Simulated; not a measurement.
# HfSiO4: field gradients as cell or settings change, part 4 of 4

Aim: follow the field gradients at the nuclei of HfSiO4 through further changes. Planned: ions relaxed at fixed cell; a check of dispersion with method with width; functional r2SCAN at the relaxed positions; a check of hubbard.

DFT, PBE, plane-wave PAW, default files, scalar-relativistic, frozen cores, as far as a step names no other. Earlier steps stand in the parts before.

### 5 Settings changed: hamiltonian.hubbard changed

The input, input.yaml:

```yaml
crystal:
  lattice:
    - [-3.28625, 3.28625, 2.9816]
    - [3.28625, -3.28625, 2.9816]
    - [3.28625, 3.28625, -2.9816]
  atoms:
    - { symbol: Hf, position: [0.75, 0.25, 0.5] }
    - { symbol: Hf, position: [0.0, 0.0, 0.0] }
    - { symbol: Si, position: [0.25, 0.75, 0.5] }
    - { symbol: Si, position: [0.5, 0.5, 0.0] }
    - { symbol: O, position: [0.1353, 0.3198, 0.8155] }
    - { symbol: O, position: [0.0698, 0.7543, 0.6845] }
    - { symbol: O, position: [0.5043, 0.3198, 0.1845] }
    - { symbol: O, position: [0.0698, 0.3853, 0.3155] }
    - { symbol: O, position: [0.6147, 0.9302, 0.6845] }
    - { symbol: O, position: [0.6802, 0.8647, 0.1845] }
    - { symbol: O, position: [0.2457, 0.9302, 0.3155] }
    - { symbol: O, position: [0.6802, 0.4957, 0.8155] }
kpoints:
  mp_grid: { grid: [7, 7, 7] }
scf:
  occupations: { method: fermi_dirac, width: 0.02 }
hamiltonian:
  xc: pbe
  pseudopotentials: { kind: paw, frozen_core: stored }
  hubbard: { sites: [{ species: Hf, l: d, u_eff: 5.0 }], double_counting: amf }
output:
  forces: true
  stress: true
  populations: true
  efg: { quadrupole_moments_barn: { Hf: 3.365, O: -0.02558 } }
  write_density: true
  write_potential: true
  elf: true
  volumetric_format: npy
```

On the command line:

```bash
> dft run input.yaml --threads 4 --pin off --max-ram 8192MiB --backend cpu --events-out ev --progress --plain --runs-dir out
```

Standard output:

```text
Warning: RAYON_NUM_THREADS=4 ignored (pool sized by the plan → 4); use --threads N
Hf: projections on atomic orbitals take those of the free atom [Kr 4d10] 4f14 5s2 5p6 5d2 6s2, of charge +0.00 (hamiltonian.pseudopotentials.projection_atoms); the dataset's partial waves leave at most 4.9e-5 of an orbital's norm unspanned inside its sphere
Si: projections on atomic orbitals take those of the free atom [Ne] 3s2 3p2, of charge +0.00 (hamiltonian.pseudopotentials.projection_atoms); the dataset's partial waves leave at most 6.1e-8 of an orbital's norm unspanned inside its sphere
O: projections on atomic orbitals take those of the free atom [He] 2s2 2p4, of charge +0.00 (hamiltonian.pseudopotentials.projection_atoms); the dataset's partial waves leave at most 1.9e-8 of an orbital's norm unspanned inside its sphere
Hf: output.efg is read without spin–orbit coupling, which moves field gradients at and beside such atoms by some per cent and up to a factor of two; PAW files take it under magnetization.noncollinear and magnetization.spin_orbit
Engine: dft, x86_64-unknown-linux-gnu
Pseudopotentials: kind: paw
Pseudopotential: Hf, paw, valence charge 26, recommended cutoff 420 eV (normal), Hf.paw
Pseudopotential: Si, paw, valence charge 4, recommended cutoff 420 eV (normal), Si.paw
Pseudopotential: O, paw, valence charge 6, recommended cutoff 420 eV (normal), O.paw
Functional definition: PBE
  parameter kappa = 0.804
  parameter beta = 0.06672455060314922
  exchange = pbe_x(kappa = kappa, mu = beta*pi^2/3)
  correlation = pbe_c(beta = beta)
Crystal: 12 atoms, lattice volume = 128.798 Å³
Basis set: ecut = 420 eV, 2513 PW (Γ), exchange–correlation on 80×80×80 points (8 copies of the dense FFT grid, shifted against one another)
Bands: 66, of which v1, the nominal top of the filled ones, is band 54 counted from 1 (53 counted from 0)
Symmetry: 16 space group operations
Space group: I41/amd (ITA 141), of the structure as read, at distance tolerance 5.1e-5 Å
k-points: 40 of 343
Non-local potential: Hf, projectors of the file, l = 0: 3, l = 1: 2, l = 2: 2, l = 3: 3
Non-local potential: Si, projectors of the file, l = 0: 2, l = 1: 2, l = 2: 2
Non-local potential: O, projectors of the file, l = 0: 2, l = 1: 2, l = 2: 1
PAW form: soft (Blöchl's): semilocal exchange-correlation on the pseudo side does not see the compensation charge
PAW one-centre angular grid: Hf, 590 points (default); XC on 64 Gauss nodes
PAW one-centre angular grid: Si, 110 points (default); XC on 64 Gauss nodes
PAW one-centre angular grid: O, 110 points (default); XC on 64 Gauss nodes
Initial density: superposition of atomic densities (chi_scale 0.1, normalization cell, long waves of neutral atoms under a Hubbard term (reshape's long-wave potential 0.03 eV rms, cloud 2.41 Å wide))
Initial wavefunctions: pseudopotential atomic-orbital guess
Functional: x = pbe(κ = 0.804, μ = 0.2195149727645171), c = pbe(β = 0.06672455060314922)
SCF iter   1: F=—  HF=-37279.198608 eV  |F-HF|=—  |Δ(HF+E_count)|=         —  Δρ=1.04e-1  dr2=2.38e1  ethr=3.10e-3  ⟨swp⟩=6.0  Hψ=9248  notcnv=0  defer=21
preconditioner: auto → Resta (q_TF=auto, 2.649 Å⁻¹)  ε∞=5.0  [insulator: Δε(μ)=3.261 eV  Ē_g=15.621 eV  σ=0.020 eV  W_gap=1.00  n_scr=42 (ndim 8)  ℏωp=31.4 eV  f_vac=0.000  D(μ)=0.00/eV (n_scr^D=0)  ε∞_Penn≈5.0]
SCF iter   2: F=—  HF=-37273.206285 eV  |F-HF|=—  |Δ(HF+E_count)|=    5.99e0  Δρ=4.94e-2  dr2=4.57e0  ethr=3.10e-3  ⟨swp⟩=3.0  Hψ=5756  notcnv=0  defer=202
SCF iter   3: F=—  HF=-37271.985900 eV  |F-HF|=—  |Δ(HF+E_count)|=    1.22e0  Δρ=2.48e-2  dr2=7.64e-1  ethr=3.10e-3  ⟨swp⟩=3.0  Hψ=4709  notcnv=0  defer=202
SCF iter   4: F=—  HF=-37271.651636 eV  |F-HF|=—  |Δ(HF+E_count)|=   3.34e-1  Δρ=1.05e-2  dr2=9.79e-2  ethr=7.07e-4  ⟨swp⟩=3.5  Hψ=5425  notcnv=0  defer=197
SCF iter   5: F=—  HF=-37271.703920 eV  |F-HF|=—  |Δ(HF+E_count)|=   5.23e-2  Δρ=3.42e-3  dr2=1.67e-2  ethr=9.07e-5  ⟨swp⟩=2.8  Hψ=5425  notcnv=0  defer=176
SCF iter   6: F=—  HF=-37271.703662 eV  |F-HF|=—  |Δ(HF+E_count)|=   2.58e-4  Δρ=1.98e-3  dr2=2.93e-3  ethr=1.55e-5  ⟨swp⟩=2.2  Hψ=4623  notcnv=0  defer=176
SCF iter   7: F=—  HF=-37271.702757 eV  |F-HF|=—  |Δ(HF+E_count)|=   9.05e-4  Δρ=5.65e-4  dr2=3.94e-4  ethr=2.72e-6  ⟨swp⟩=2.0  Hψ=4752  notcnv=0  defer=176
SCF iter   8: F=—  HF=-37271.703304 eV  |F-HF|=—  |Δ(HF+E_count)|=   5.47e-4  Δρ=9.71e-5  dr2=1.18e-5  ethr=3.65e-7  ⟨swp⟩=2.0  Hψ=4693  notcnv=0  defer=176
SCF iter   9: F=—  HF=-37271.703325 eV  |F-HF|=—  |Δ(HF+E_count)|=   2.07e-5  Δρ=3.89e-5  dr2=2.09e-6  ethr=1.09e-8  ⟨swp⟩=2.0  Hψ=4708  notcnv=0  defer=176
SCF iter  10: F=-37271.703325 eV  HF=-37271.703325 eV  |F-HF|=5.47e-9  |Δ(HF+E_count)|=   2.03e-7  Δρ=4.13e-6  dr2=2.63e-8  ethr=9.26e-11  ⟨swp⟩=15.4  Hψ=22051  notcnv=0
SCF 1 converged in 10 iterations: F = -37271.703325 eV  dr2 = 2.63e-8
SCF converged after 10 iterations
Free energy (F): -37271.703325 eV
Harris-Foulkes:  -37271.703325 eV  (|F-HF|=5.47e-9)
Internal energy: -37271.703325 eV  (E = F + TS)
E sigma→0 (E₀):  -37271.703325 eV
Fermi energy:    12.882755 eV
--- Per-component energies (eV) ---
  E_band       = -204.930967
  E_kinetic    = 2351.704709
  E_local      = -15936.410168  (includes V_loc(G=0)·N_el)
  E_nonlocal   = -2052.157134
  E_hartree    = 7130.808244
  E_xc         = -1305.802228
  E_vxc        = -1386.161087  (∫ρ·V_xc dr)
  E_hubbard    = -0.055368  (on-site DFT+U / exact-exchange correction)
  E_vhub       = -0.110736  (the Hubbard potential's part of the band-sum identity)
  E_paw        = -16148.399768  (= ΣΔE_a)
  E_vpaw       = 2556.579385  (= ΣTr[D̂ρ^β])
  E_aug_tail   = 0.020039  (compensation charges beyond the density's cutoff)
  E_ewald      = -11311.411650
  E_smearing   = -0.000000  (= −TS)
  E_closure    = 0.000000  (closes the sum)
  Σ components = -37271.703325   (vs F -37271.703325, Δ=0.00e0)
DFT+U double counting: amf (around mean field; hamiltonian.hubbard.double_counting)
--- Forces (eV/Å), atoms counted from 1 ---
  atom   1  Hf     0.00000000     0.00000000    -0.00000000
  atom   2  Hf    -0.00000000     0.00000000     0.00000000
  atom   3  Si     0.00000000    -0.00000000     0.00000000
  atom   4  Si    -0.00000000    -0.00000000    -0.00000000
  atom   5  O     -0.00000000    -0.26334776    -0.19930707
  atom   6  O      0.26334776    -0.00000000    -0.19930707
  atom   7  O     -0.00000000     0.26334776    -0.19930707
  atom   8  O     -0.26334776     0.00000000    -0.19930707
  atom   9  O      0.00000000     0.26334776     0.19930707
  atom  10  O      0.26334776     0.00000000     0.19930707
  atom  11  O      0.00000000    -0.26334776     0.19930707
  atom  12  O     -0.26334776    -0.00000000     0.19930707
  max |Σ_I F_I| component: 5.40e-17 eV/Å
--- Stress (GPa, compression-positive) ---
        7.142147       0.000000       0.000000
        0.000000       7.142147      -0.000000
        0.000000      -0.000000       7.965425
  P = ⅓ Tr σ = 7.4166 GPa (74.166 kbar)
--- PAW observables at the nuclei: V_zz in 10²¹ V/m², potentials from the cell's mean, atoms counted from 1 ---
  atom   1  Hf V_zz =   +12.617401   η = 0.0000   by run symmetry: allowed   C_q = +1026.6191 MHz
            electrostatic potential = -14175.673403 V   contact ρ = none
  atom   2  Hf V_zz =   +12.617401   η = 0.0000   by run symmetry: allowed   C_q = +1026.6191 MHz
            electrostatic potential = -14175.673403 V   contact ρ = none
  atom   3  Si V_zz =    -2.026869   η = 0.0000   by run symmetry: allowed
            electrostatic potential = -1362.677719 V   contact ρ = none
  atom   4  Si V_zz =    -2.026869   η = 0.0000   by run symmetry: allowed
            electrostatic potential = -1362.677719 V   contact ρ = none
  atom   5  O  V_zz =    +4.987762   η = 0.8929   by run symmetry: allowed   C_q = -3.0850 MHz
            electrostatic potential = -626.560441 V   contact ρ = none
  atom   6  O  V_zz =    +4.987762   η = 0.8929   by run symmetry: allowed   C_q = -3.0850 MHz
            electrostatic potential = -626.560441 V   contact ρ = none
  atom   7  O  V_zz =    +4.987762   η = 0.8929   by run symmetry: allowed   C_q = -3.0850 MHz
            electrostatic potential = -626.560441 V   contact ρ = none
  atom   8  O  V_zz =    +4.987762   η = 0.8929   by run symmetry: allowed   C_q = -3.0850 MHz
            electrostatic potential = -626.560441 V   contact ρ = none
  atom   9  O  V_zz =    +4.987762   η = 0.8929   by run symmetry: allowed   C_q = -3.0850 MHz
            electrostatic potential = -626.560441 V   contact ρ = none
  atom  10  O  V_zz =    +4.987762   η = 0.8929   by run symmetry: allowed   C_q = -3.0850 MHz
            electrostatic potential = -626.560441 V   contact ρ = none
  atom  11  O  V_zz =    +4.987762   η = 0.8929   by run symmetry: allowed   C_q = -3.0850 MHz
            electrostatic potential = -626.560441 V   contact ρ = none
  atom  12  O  V_zz =    +4.987762   η = 0.8929   by run symmetry: allowed   C_q = -3.0850 MHz
            electrostatic potential = -626.560441 V   contact ρ = none
--- Band table (eV; the first three rows and the last of 40) ---
  k-point 0: bands = ["-50.2566", "-50.2480", "-19.0884", "-19.0884", "-19.0088", "-18.9959", "-18.9050", "-18.9050", "-9.1194", "-8.0799", "-7.2818", "-7.1464", "-6.6673", "-6.6673", "-6.5994", "-6.5994", "-0.1462", "-0.1410", "-0.1362", "-0.1362", "-0.1228", "-0.1228", "-0.1176", "-0.1168", "-0.1165", "-0.1137", "-0.1051", "-0.1051", "-0.1048", "-0.1048", "2.3930", "4.0094", "4.2331", "4.7553", "4.7553", "5.4980", "5.7770", "6.0480", "6.8013", "6.9937", "6.9937", "7.1763", "7.6410", "7.6410", "8.5125", "8.5125", "9.2818", "9.2818", "9.3129", "9.4042", "9.5233", "9.5233", "9.5425", "10.0885", "16.1689", "16.3420", "16.3682", "16.3919", "16.3919", "17.2453", "17.4479", "17.5027", "17.5027", "18.1318", "19.3375", "19.9728"]
  k-point 1: bands = ["-50.2562", "-50.2484", "-19.0930", "-19.0801", "-19.0094", "-18.9945", "-18.9149", "-18.9012", "-9.0467", "-8.0902", "-7.2511", "-7.1285", "-6.7096", "-6.6940", "-6.6700", "-6.6328", "-0.1477", "-0.1399", "-0.1391", "-0.1341", "-0.1266", "-0.1215", "-0.1197", "-0.1174", "-0.1171", "-0.1162", "-0.1133", "-0.1057", "-0.1036", "-0.1007", "2.5654", "4.1423", "4.3633", "4.7215", "4.7509", "5.6757", "5.9013", "6.1796", "6.3926", "6.6595", "7.2256", "7.3772", "7.4895", "7.5355", "8.5082", "8.5697", "9.1987", "9.2011", "9.2726", "9.3197", "9.3455", "9.4068", "9.5620", "10.0020", "16.0721", "16.1792", "16.3147", "16.3719", "16.7010", "17.3414", "17.3835", "17.4518", "17.7056", "18.4885", "19.5340", "19.9672"]
  k-point 2: bands = ["-50.2550", "-50.2496", "-19.0961", "-19.0563", "-19.0383", "-18.9641", "-18.9422", "-18.8995", "-8.8450", "-8.1457", "-7.1656", "-7.0781", "-6.8247", "-6.8121", "-6.7646", "-6.7241", "-0.1489", "-0.1454", "-0.1373", "-0.1335", "-0.1308", "-0.1299", "-0.1257", "-0.1202", "-0.1179", "-0.1177", "-0.1171", "-0.1040", "-0.1015", "-0.0999", "3.0329", "4.4570", "4.6428", "4.7268", "4.8282", "5.9137", "5.9938", "6.0988", "6.2249", "6.4485", "7.0782", "7.1885", "7.4503", "7.7414", "8.2770", "8.7260", "8.7332", "8.9345", "9.0365", "9.2166", "9.2458", "9.3581", "9.5105", "9.7845", "15.8844", "15.9119", "16.3258", "16.3931", "17.1051", "17.2108", "17.4067", "17.9436", "17.9789", "19.0259", "19.7596", "19.9897"]
  k-point 39: bands = ["-50.2539", "-50.2535", "-19.1017", "-19.0991", "-19.0090", "-18.9966", "-18.8974", "-18.8936", "-8.5805", "-8.5276", "-7.2783", "-7.2771", "-6.7495", "-6.7070", "-6.6070", "-6.5751", "-0.1473", "-0.1402", "-0.1394", "-0.1335", "-0.1281", "-0.1259", "-0.1253", "-0.1208", "-0.1181", "-0.1175", "-0.1125", "-0.1115", "-0.1022", "-0.0972", "3.1522", "3.2681", "4.8344", "4.8811", "5.2424", "5.4379", "6.2697", "6.3988", "6.8975", "7.0376", "7.0448", "7.0599", "8.0998", "8.2641", "8.3260", "8.3488", "8.5123", "8.6152", "8.7462", "8.9207", "8.9757", "9.0563", "9.1460", "9.2405", "16.4850", "16.5230", "16.7362", "16.7654", "16.8913", "16.8992", "17.4872", "17.5737", "18.4702", "18.5313", "19.7241", "19.8758"]
Occupation matrices written to <dir>
--- Löwdin populations: 12 sites ---
  site symbol       q [e]
     0     Hf     24.4745
     1     Hf     24.4745
     2     Si      2.3298
     3     Si      2.3298
     4      O      6.7209
     5      O      6.7209
     6      O      6.7209
     7      O      6.7209
     8      O      6.7209
     9      O      6.7209
    10      O      6.7209
    11      O      6.7209
  spilling = 0.005777 (of n_electrons = 108.000000)
```

Wall time 6.2 s (4 threads of AMD EPYC 9R14 (Zen 4), shared host); peak memory 0.92 GiB.

At the end: gap on the mesh 5.63 eV, largest force 0.330 eV/Å, pressure 7.4 GPa.

What changed since step 1 (V_zz in 10²¹ V/m²):

| site | atoms | V_zz, PBE, rigid cores | V_zz, new settings | η, PBE, rigid cores | η, new settings |
| --- | --- | --- | --- | --- | --- |
| Hf | 1, 2 | 12.60 | 12.62 | 0.00 | 0.00 |
| Si | 3, 4 | -2.04 | -2.03 | 0.00 | 0.00 |
| O | 5, 6, 7, … | 4.85 | 4.99 | 0.87 | 0.89 |

The sizes of the gradients above 0.15 moved by 0.6 % in the median, 2.8 % at the site that moves most (small gradients counted from 0.15; O, 4.85 to 4.99).

### 6 From gradients to spectra (values of step 4)

These are for the changed cell of step 4 (functional r2SCAN at the relaxed positions, ions not relaxed; gap on the mesh 6.05 eV, largest force 0.309 eV/Å, pressure 0.5 GPa).

¹⁷⁷Hf (I = 7/2, Q = 3365 mb) in zero field: pure quadrupole lines, for atoms at rest. Strengths are squared matrix elements for a powder, against the strongest line of the same site.

| site | count | line (MHz) | strength |
| --- | --- | --- | --- |
| Hf | 2 | 82.6 | 1.00 |
| Hf | 2 | 165 | 0.80 |
| Hf | 2 | 248 | 0.47 |

### 7 Summary of results

This closing draws on all 4 parts.

```
                                                                                                           quantity                                                                                                         value
                                                                                                     state (step 1)                                           gap on the mesh 5.45 eV, largest force 0.335 eV/Å, pressure 7.5 GPa
                                                                                   V_zz by site, step 1 (10²¹ V/m²)                                                                                    Hf 12.60, Si -2.04, O 4.85
                                                                                        largest C_Q in size, step 1                                                                                         1025 MHz, ¹⁷⁷Hf at Hf
                                                                 step 2 (ions relaxed at fixed cell) against step 1  2.7 % in the median, 9 % at the site that moves most (small gradients counted from 0.15; Hf, 12.60 to 13.76)
step 3 (hamiltonian.dispersion = d4, scf.occupations.method = gaussian, scf.occupations.width = 0.3) against step 1                                                                  less than 0.1 % at any site; coarse settings
                                                                          step 4 (functional r2SCAN) against step 2    3 % in the median, 3 % at the site that moves most (small gradients counted from 0.15; Hf, 13.76 to 14.21)
                                                                step 5 (hamiltonian.hubbard changed) against step 1   0.6 % in the median, 2.8 % at the site that moves most (small gradients counted from 0.15; O, 4.85 to 4.99)
```

**Reading.** The largest gradient sits at Hf (8 O at 2.11–2.26 Å). Relaxing moved atoms by up to 0.01 Å and single gradients by up to 9 % at the worst site (2.7 % in the median) (gradients over 0.15 counted), a moderate change. Going from PBE, rigid cores to r2SCAN, rigid cores moves the gradients by up to 3 %. For step 4: the highest ¹⁷⁷Hf quadrupole line lies at 248 MHz, for nuclei at rest; thermal motion mostly lowers such lines a little. At this cell the PBE pressure is 7 GPa, so with PBE the cell would grow if it were relaxed. The largest force is 0.3 eV/Å, so the atoms aren't at the calculated equilibrium and relaxing them would move these values. The gap, too, lacks spin–orbit coupling.
